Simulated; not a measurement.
**ZnO (zincite): a point defect seen from the nuclei (Br on an O site)**

How do the nuclei near a point defect see it? The defect is Br on an O site in ZnO (zincite) (cell charge 0), first unrelaxed. The cell is a supercell built from an entry of the Crystallography Open Database (COD). Planned: a single point, then a relaxation, then a check of symmetry.

Method: DFT, PBE, plane-wave PAW, default files, scalar-relativistic, as far as a step names no other.

## (1) The structure to begin with

The structure is trigonal, space group P3m1 (No. 156). The conventional cell has a = 6.499 Å, b = 6.499 Å, c = 10.411 Å, α = 90.00°, β = 90.00°, γ = 120.00°. Zn (site symmetry m) is surrounded by 3 O at 1.97 to 1.98 Å and 1 Br at 1.98 Å. Zn (site symmetry m) is surrounded by 4 O at 1.97 to 1.98 Å. Around Zn (site symmetry 3m) lie 4 O at 1.97 to 1.98 Å. Zn (site symmetry 3m) has 1 Br at 1.97 Å and 3 O at 1.98 Å as nearest neighbours. Only part of the 16 independent sites is listed.

Structure file:

```xyz
32
Lattice="6.4986 0.0000 0.0000 -3.2493 5.6280 0.0000 0.0000 0.0000 10.4114" Properties=species:S:1:pos:R:3 pbc="T T T"
Zn    0.0000    1.8760    2.6029
Zn    0.0000    1.8760    7.8086
Zn   -1.6247    4.6900    2.6029
Zn   -1.6247    4.6900    7.8086
Zn    3.2493    1.8760    2.6029
Zn    3.2493    1.8760    7.8086
Zn    1.6247    4.6900    2.6029
Zn    1.6247    4.6900    7.8086
Zn    1.6247    0.9380    0.0000
Zn    1.6247    0.9380    5.2057
Zn    0.0000    3.7520    0.0000
Zn    0.0000    3.7520    5.2057
Zn    4.8740    0.9380    0.0000
Zn    4.8740    0.9380    5.2057
Zn    3.2493    3.7520    0.0000
Zn    3.2493    3.7520    5.2057
Br    1.6247    0.9380    1.9730
O     1.6247    0.9380    7.1787
O     0.0000    3.7520    1.9730
O     0.0000    3.7520    7.1787
O     4.8740    0.9380    1.9730
O     4.8740    0.9380    7.1787
O     3.2493    3.7520    1.9730
O     3.2493    3.7520    7.1787
O     0.0000    1.8760    4.5759
O     0.0000    1.8760    9.7816
O    -1.6247    4.6900    4.5759
O    -1.6247    4.6900    9.7816
O     3.2493    1.8760    4.5759
O     3.2493    1.8760    9.7816
O     1.6247    4.6900    4.5759
O     1.6247    4.6900    9.7816
```

Atom 17 of the input is the impurity.

## (2) First run, atoms as given

Contents of input.yaml:

```yaml
crystal:
  lattice:
    - [6.498616, 0.0, 0.0]
    - [-3.249308, 5.6279665454, 0.0]
    - [0.0, 0.0, 10.411418]
  atoms:
    - { symbol: Zn, position: [0.1666666666, 0.3333333334, 0.25] }
    - { symbol: Zn, position: [0.1666666666, 0.3333333334, 0.75] }
    - { symbol: Zn, position: [0.1666666666, 0.8333333334, 0.25] }
    - { symbol: Zn, position: [0.1666666666, 0.8333333334, 0.75] }
    - { symbol: Zn, position: [0.6666666666, 0.3333333334, 0.25] }
    - { symbol: Zn, position: [0.6666666666, 0.3333333334, 0.75] }
    - { symbol: Zn, position: [0.6666666666, 0.8333333334, 0.25] }
    - { symbol: Zn, position: [0.6666666666, 0.8333333334, 0.75] }
    - { symbol: Zn, position: [0.3333333334, 0.1666666666, 0.0] }
    - { symbol: Zn, position: [0.3333333334, 0.1666666666, 0.5] }
    - { symbol: Zn, position: [0.3333333334, 0.6666666666, 0.0] }
    - { symbol: Zn, position: [0.3333333334, 0.6666666666, 0.5] }
    - { symbol: Zn, position: [0.8333333334, 0.1666666666, 0.0] }
    - { symbol: Zn, position: [0.8333333334, 0.1666666666, 0.5] }
    - { symbol: Zn, position: [0.8333333334, 0.6666666666, 0.0] }
    - { symbol: Zn, position: [0.8333333334, 0.6666666666, 0.5] }
    - { symbol: Br, position: [0.3333333334, 0.1666666666, 0.189505], spin: 1.0 }
    - { symbol: O, position: [0.3333333334, 0.1666666666, 0.689505] }
    - { symbol: O, position: [0.3333333334, 0.6666666666, 0.189505] }
    - { symbol: O, position: [0.3333333334, 0.6666666666, 0.689505] }
    - { symbol: O, position: [0.8333333334, 0.1666666666, 0.189505] }
    - { symbol: O, position: [0.8333333334, 0.1666666666, 0.689505] }
    - { symbol: O, position: [0.8333333334, 0.6666666666, 0.189505] }
    - { symbol: O, position: [0.8333333334, 0.6666666666, 0.689505] }
    - { symbol: O, position: [0.1666666666, 0.3333333334, 0.439505] }
    - { symbol: O, position: [0.1666666666, 0.3333333334, 0.939505] }
    - { symbol: O, position: [0.1666666666, 0.8333333334, 0.439505] }
    - { symbol: O, position: [0.1666666666, 0.8333333334, 0.939505] }
    - { symbol: O, position: [0.6666666666, 0.3333333334, 0.439505] }
    - { symbol: O, position: [0.6666666666, 0.3333333334, 0.939505] }
    - { symbol: O, position: [0.6666666666, 0.8333333334, 0.439505] }
    - { symbol: O, position: [0.6666666666, 0.8333333334, 0.939505] }
magnetization:
  spin_polarized: true
kpoints:
  mp_grid: { grid: [3, 3, 2] }
scf:
  occupations: { method: fermi_dirac, width: 0.01 }
hamiltonian:
  xc: pbe
  pseudopotentials: { kind: paw }
output:
  forces: true
  stress: true
  populations: true
  efg:
    quadrupole_moments_barn: { Zn: 0.122, Br: 0.2579, O: -0.02558 }
    contact_densities: true
  write_density: true
  write_potential: true
  elf: true
  volumetric_format: npy
```

Run with:

```console
$ dft run input.yaml --threads 4 --pin off --max-ram 8192MiB --backend cpu --events-out ev --progress --plain --runs-dir out
```

The log of the run:

```text
Warning: RAYON_NUM_THREADS=4 ignored (pool sized by the plan → 4); use --threads N
Engine: dft, aarch64-unknown-linux-gnu
Pseudopotentials: kind: paw
Pseudopotential: Zn, paw, valence charge 12, recommended cutoff 420 eV (normal), Zn.paw
Pseudopotential: Br, paw, valence charge 7, recommended cutoff 420 eV (normal), Br.paw
Pseudopotential: O, paw, valence charge 6, recommended cutoff 420 eV (normal), O.paw
Functional definition: PBE
  parameter kappa = 0.804
  parameter beta = 0.06672455060314922
  exchange = pbe_x(kappa = kappa, mu = beta*pi^2/3)
  correlation = pbe_c(beta = beta)
Crystal: 32 atoms, lattice volume = 380.787 Å³
Basis set: ecut = 420 eV, 7475 PW (Γ), exchange–correlation on 90×90×144 points (8 copies of the dense FFT grid, shifted against one another)
Bands: 177, of which v1, the nominal top of the filled ones, is band 145 counted from 1 (144 counted from 0)
Symmetry: 6 space group operations
Space group: P3m1 (ITA 156), of the structure as read, at distance tolerance 7.2e-5 Å
Magnetic group: BNS 156.49 (UNI 1279), of the structure as read, at distance tolerance 7.2e-5 Å
k-points: 6 of 18 (time reversal used)
Non-local potential: Zn, projectors of the file, l = 0: 2, l = 1: 2, l = 2: 3, l = 3: 1
Non-local potential: Br, projectors of the file, l = 0: 2, l = 1: 2, l = 2: 2
Non-local potential: O, projectors of the file, l = 0: 2, l = 1: 2, l = 2: 1
PAW form: soft (Blöchl's): semilocal exchange-correlation on the pseudo side does not see the compensation charge
PAW one-centre angular grid: Zn, 590 points (default); XC on 64 Gauss nodes
PAW one-centre angular grid: Br, 110 points (default); XC on 64 Gauss nodes
PAW one-centre angular grid: O, 110 points (default); XC on 64 Gauss nodes
Initial density: superposition of atomic densities (chi_scale 0.1, normalization cell, long waves kept (reshape's long-wave potential 0.23 eV rms))
Starting moments: Σ|m| = 1 μB on 1 of 32 sites
Initial wavefunctions: pseudopotential atomic-orbital guess
Functional: x = pbe(κ = 0.804, μ = 0.2195149727645171), c = pbe(β = 0.06672455060314922)
SCF iter   1: F=—  HF=-64404.613941 eV  |F-HF|=—  |Δ(HF+E_count)|=         —  Δρ=4.87e-2 (↑4.87e-2 ↓4.83e-2)  dr2=1.98e1  dr2_m=1.66e-1  M=0.000 μB ∫|m|=0.112 μB  β_m=0.30  ethr=3.10e-3  ⟨swp⟩=6.1  Hψ=8919  notcnv=0  defer=35
preconditioner: auto → Resta (q_TF=auto, 2.606 Å⁻¹)  ε∞=6.3  [insulator: Δε(μ)=0.568 eV  Ē_g=14.020 eV  σ=0.010 eV  W_gap=1.00  n_scr=110 (ndim 8)  ℏωp=32.3 eV  f_vac=0.000  D(μ)=0.00/eV (n_scr^D=0)  ε∞_Penn≈6.3]
spin=Collinear: Resta preconditioning applied to the charge; magnetization (m = ρ↑ − ρ↓) channel mixes plain (no charge-response kernel on spin).
SCF iter   2: F=—  HF=-64399.774477 eV  |F-HF|=—  |Δ(HF+E_count)|=    4.84e0  Δρ=2.61e-2 (↑2.61e-2 ↓2.58e-2)  dr2=6.37e0  dr2_m=8.63e-2  M=0.000 μB ∫|m|=0.084 μB  β_m=0.30  ethr=3.10e-3  ⟨swp⟩=2.0  Hψ=4036  notcnv=0  defer=308
SCF iter   3: F=—  HF=-64397.987538 eV  |F-HF|=—  |Δ(HF+E_count)|=    1.79e0  Δρ=7.90e-3 (↑7.90e-3 ↓7.79e-3)  dr2=7.15e-1  dr2_m=4.47e-2  M=0.000 μB ∫|m|=0.063 μB  β_m=0.30  ethr=2.20e-3  ⟨swp⟩=2.1  Hψ=3388  notcnv=0  defer=302
[... 5 lines left out ...]
spin-set hold released at iteration 7 (site moments contracting): the magnetisation degrees of freedom join the quasi-Newton model from the next iteration; the mixer history was flushed
[... 6 lines left out ...]
SCF iter  14: F=—  HF=-64397.788472 eV  |F-HF|=—  |Δ(HF+E_count)|=   6.47e-8  Δρ=3.27e-6 (↑3.16e-6 ↓3.27e-6)  dr2=1.09e-7  dr2_m=7.50e-10  M=0.000 μB ∫|m|=0.000 μB  β_m=0.64  ethr=3.46e-11  ⟨swp⟩=17.7  Hψ=20633  notcnv=0
SCF iter  15: F=—  HF=-64397.788472 eV  |F-HF|=—  |Δ(HF+E_count)|=   1.27e-8  Δρ=1.21e-6 (↑1.13e-6 ↓1.21e-6)  dr2=1.34e-8  dr2_m=4.89e-10  M=0.000 μB ∫|m|=0.000 μB  β_m=0.82  ethr=3.46e-11  ⟨swp⟩=8.2  Hψ=13929  notcnv=0
SCF iter  16: F=-64397.788472 eV  HF=-64397.788472 eV  |F-HF|=4.07e-10  |Δ(HF+E_count)|=   1.05e-8  Δρ=2.72e-7 (↑2.72e-7 ↓2.70e-7)  dr2=8.81e-10  dr2_m=2.16e-11  M=0.000 μB ∫|m|=0.000 μB  ethr=4.63e-12  ⟨swp⟩=7.8  Hψ=12440  notcnv=0
[... 55 lines left out ...]
  atom  14  Zn V_zz =    -0.324950   η = 0.8880   by run symmetry: allowed   C_q = -0.9586 MHz
            electrostatic potential = -3945.948048 V   contact ρ = 166592.711009 e/Å³   contact ρ_s (e/Å³): all electrons -0.000002, valence -0.000001
  atom  15  Zn V_zz =    +0.702734   η = 0.7025   by run symmetry: allowed   C_q = +2.0730 MHz
            electrostatic potential = -3945.731638 V   contact ρ = 166593.484316 e/Å³   contact ρ_s (e/Å³): all electrons -0.000002, valence -0.000002
  atom  16  Zn V_zz =    -0.324950   η = 0.8880   by run symmetry: allowed   C_q = -0.9586 MHz
            electrostatic potential = -3945.948048 V   contact ρ = 166592.711008 e/Å³   contact ρ_s (e/Å³): all electrons -0.000001, valence -0.000001
  atom  17  Br V_zz =    -1.567221   η = 0.0000   by run symmetry: allowed   C_q = -9.7732 MHz
            electrostatic potential = -4907.962266 V   contact ρ = 293234.622961 e/Å³   contact ρ_s (e/Å³): all electrons -0.000015, valence -0.000014
  atom  18  O  V_zz =    +0.345385   η = 0.0000   by run symmetry: allowed   C_q = -0.2136 MHz
            electrostatic potential = -625.024075 V   contact ρ = 2157.464200 e/Å³   contact ρ_s (e/Å³): all electrons -0.000000, valence -0.000000
  atom  19  O  V_zz =    -0.895910   η = 0.9115   by run symmetry: allowed   C_q = +0.5541 MHz
            electrostatic potential = -624.336460 V   contact ρ = 2157.705573 e/Å³   contact ρ_s (e/Å³): all electrons +0.000004, valence +0.000004
  atom  20  O  V_zz =    +0.253064   η = 0.2825   by run symmetry: allowed   C_q = -0.1565 MHz
            electrostatic potential = -625.051332 V   contact ρ = 2157.411683 e/Å³   contact ρ_s (e/Å³): all electrons +0.000000, valence +0.000000
  atom  21  O  V_zz =    -0.895910   η = 0.9115   by run symmetry: allowed   C_q = +0.5541 MHz
            electrostatic potential = -624.336460 V   contact ρ = 2157.705573 e/Å³   contact ρ_s (e/Å³): all electrons +0.000004, valence +0.000004
  atom  22  O  V_zz =    +0.253064   η = 0.2825   by run symmetry: allowed   C_q = -0.1565 MHz
            electrostatic potential = -625.051332 V   contact ρ = 2157.411683 e/Å³   contact ρ_s (e/Å³): all electrons +0.000000, valence +0.000000
  atom  23  O  V_zz =    -0.895910   η = 0.9115   by run symmetry: allowed   C_q = +0.5541 MHz
            electrostatic potential = -624.336460 V   contact ρ = 2157.705573 e/Å³   contact ρ_s (e/Å³): all electrons +0.000004, valence +0.000004
  atom  24  O  V_zz =    +0.253064   η = 0.2825   by run symmetry: allowed   C_q = -0.1565 MHz
            electrostatic potential = -625.051332 V   contact ρ = 2157.411683 e/Å³   contact ρ_s (e/Å³): all electrons +0.000000, valence +0.000000
  atom  25  O  V_zz =    +0.676290   η = 0.4873   by run symmetry: allowed   C_q = -0.4183 MHz
            electrostatic potential = -624.684833 V   contact ρ = 2157.596907 e/Å³   contact ρ_s (e/Å³): all electrons +0.000003, valence +0.000003
  atom  26  O  V_zz =    +0.679155   η = 0.5141   by run symmetry: allowed   C_q = -0.4201 MHz
            electrostatic potential = -624.683902 V   contact ρ = 2157.543991 e/Å³   contact ρ_s (e/Å³): all electrons +0.000003, valence +0.000003
  atom  27  O  V_zz =    +0.676290   η = 0.4873   by run symmetry: allowed   C_q = -0.4183 MHz
            electrostatic potential = -624.684833 V   contact ρ = 2157.596907 e/Å³   contact ρ_s (e/Å³): all electrons +0.000003, valence +0.000003
  atom  28  O  V_zz =    +0.679155   η = 0.5141   by run symmetry: allowed   C_q = -0.4201 MHz
            electrostatic potential = -624.683902 V   contact ρ = 2157.543991 e/Å³   contact ρ_s (e/Å³): all electrons +0.000003, valence +0.000003
  atom  29  O  V_zz =    +0.676290   η = 0.4873   by run symmetry: allowed   C_q = -0.4183 MHz
            electrostatic potential = -624.684833 V   contact ρ = 2157.596907 e/Å³   contact ρ_s (e/Å³): all electrons +0.000003, valence +0.000003
  atom  30  O  V_zz =    +0.679155   η = 0.5141   by run symmetry: allowed   C_q = -0.4201 MHz
            electrostatic potential = -624.683902 V   contact ρ = 2157.543991 e/Å³   contact ρ_s (e/Å³): all electrons +0.000003, valence +0.000003
  atom  31  O  V_zz =    +0.125780   η = 0.0000   by run symmetry: allowed   C_q = -0.0778 MHz
            electrostatic potential = -624.878880 V   contact ρ = 2157.603199 e/Å³   contact ρ_s (e/Å³): all electrons -0.000000, valence -0.000000
  atom  32  O  V_zz =    -0.213064   η = 0.0000   by run symmetry: allowed   C_q = +0.1318 MHz
            electrostatic potential = -624.861909 V   contact ρ = 2157.629163 e/Å³   contact ρ_s (e/Å³): all electrons -0.000000, valence -0.000000
--- Band table (eV; the first three rows and the last of 12) ---
[... 4 lines left out ...]
--- Löwdin populations: 32 sites ---
  site symbol       q [e]    m [muB]
[... 32 lines left out ...]
  spilling = 0.010292 (of n_electrons = 289.000000)
```



Site by site (atoms counted from 1): 11 of 16, those nearest the defect, the farthest of each element and the two largest gradients.

| site | atoms | distance from the defect (Å) | V_zz (10²¹ V/m²) | η | C_Q (MHz) |
| --- | --- | --- | --- | --- | --- |
| Br | 17 | 0.00 | -1.57 | 0.00 | -9.77 (⁸¹Br) |
| Zn9 | 9 | 1.97 | 0.033 | 0.00 | 0.097 (⁶⁷Zn) |
| Zn1 | 1, 3, 5 | 1.98 | 0.67 | 0.74 | 1.97 (⁶⁷Zn) |
| O25 | 25, 27, 29 | 3.21 | 0.68 | 0.49 | -0.418 (¹⁷O) |
| O26 | 26, 28, 30 | 3.21 | 0.68 | 0.51 | -0.420 (¹⁷O) |
| Zn10 | 10 | 3.23 | 0.031 | 0.00 | 0.091 (⁶⁷Zn) |
| O19 | 19, 21, 23 | 3.25 | -0.90 | 0.91 | 0.554 (¹⁷O) |
| Zn11 | 11, 13, 15 | 3.80 | 0.70 | 0.70 | 2.07 (⁶⁷Zn) |
| Zn7 | 7 | 3.80 | -0.90 | 0.00 | -2.67 (⁶⁷Zn) |
| Zn8 | 8 | 5.92 | 0.46 | 0.00 | 1.37 (⁶⁷Zn) |
| O20 | 20, 22, 24 | 6.14 | 0.25 | 0.28 | -0.157 (¹⁷O) |

V_zz is the principal component of the electric field gradient with the largest magnitude, η = (V_xx − V_yy)/V_zz and C_Q = eQV_zz/h. Quadrupole moments are those of Pyykkö's year-2017 table.

Direction of the V_zz axis (Cartesian unit vector):

| site | atom | x | y | z |
| --- | --- | --- | --- | --- |
| Zn1 | 1 | 0.50 | 0.87 | 0.00 |
| Zn2 | 2 | -0.03 | 0.02 | 1.00 |
| Zn7 | 7 | 0.00 | 0.00 | 1.00 |
| Zn8 | 8 | 0.00 | 0.00 | 1.00 |
| Zn9 | 9 | 0.00 | 0.00 | 1.00 |
| Zn10 | 10 | 0.00 | 0.00 | 1.00 |
| Zn11 | 11 | 0.18 | 0.10 | 0.98 |
| Zn12 | 12 | -0.35 | -0.20 | 0.91 |
| Br | 17 | 0.00 | 0.00 | 1.00 |
| O18 | 18 | 0.00 | 0.00 | 1.00 |

Density in a lattice plane of the grid's cell (edges 6.50 and 10.41 Å, at 0.167 of the third edge), which holds Zn and Br and O.

Values in e/Å³, 12 rows by 8 columns:
```
 0.24  0.33  0.28  0.42  0.25  0.32  0.29  0.43
 0.10  0.12  0.07  0.06  0.10  0.12  0.07  0.06
 0.28  0.35  0.72  1.30  0.29  0.35  0.72  1.30
 0.24  0.14  2.00  4.60  0.26  0.14  2.01  4.62
 0.10  0.06  0.34  0.55  0.10  0.06  0.34  0.55
 0.26  0.22  3.62 18.94  0.30  0.23  3.37 17.95
 0.24  0.33  0.29  0.44  0.25  0.33  0.28  0.43
 0.10  0.14  0.11  0.12  0.12  0.13  0.07  0.07
 0.29  0.45  1.00  1.13  0.49  0.37  0.72  1.29
 0.25  0.25  1.15  0.74  0.50  0.16  2.04  4.70
 0.10  0.09  0.58  0.89  0.16  0.07  0.36  0.57
 0.27  0.23  3.90 20.85  0.31  0.24  3.62 19.82
```
Columns run along the first of these edges and rows up along the second, over one cell in 8 and 12 even steps from the bottom left corner. Atoms in the plane (fractional): Zn at (0.33, 0.00), Zn at (0.33, 0.50), Zn at (0.83, 0.00), Zn at (0.83, 0.50), Br at (0.33, 0.19), O at (0.33, 0.69), O at (0.83, 0.19), O at (0.83, 0.69).

ELF in the same plane.

Ten even steps from '0' (0.00) to '9' (0.82):
```
36511013651101
35411113541111
11100001110000
11113311111331
12149971215997
31287593128859
30179993017999
10024431002443
11110011111001
13210011421001
36511013651001
35411213541111
12100001210000
12236642211231
12389894215997
31491087228869
31495397117999
10157763002343
11121021111001
14210012421001
```
Columns run along the first of these edges and rows up along the second, over one cell in 14 and 20 even steps from the bottom left corner. Atoms in the plane (fractional): Zn at (0.33, 0.00), Zn at (0.33, 0.50), Zn at (0.83, 0.00), Zn at (0.83, 0.50), Br at (0.33, 0.19), O at (0.33, 0.69), O at (0.83, 0.19), O at (0.83, 0.69).

Both are smooth fields of the valence electrons: close to the nuclei they are not physical.

Outside the cores ELF peaks at 0.85 in the shell around Br, 0.8 Å from Br; 0.84 in the shell around O, 0.6 Å from O.

(Part 1 of 3 ends here.)

Cost: 3 timed runs behind this (inputs of 32 atoms) took 66 s to 3.3 min of wall time each, on 4 threads of Arm Neoverse V1. The hosts were shared with other jobs. The program was a development build.
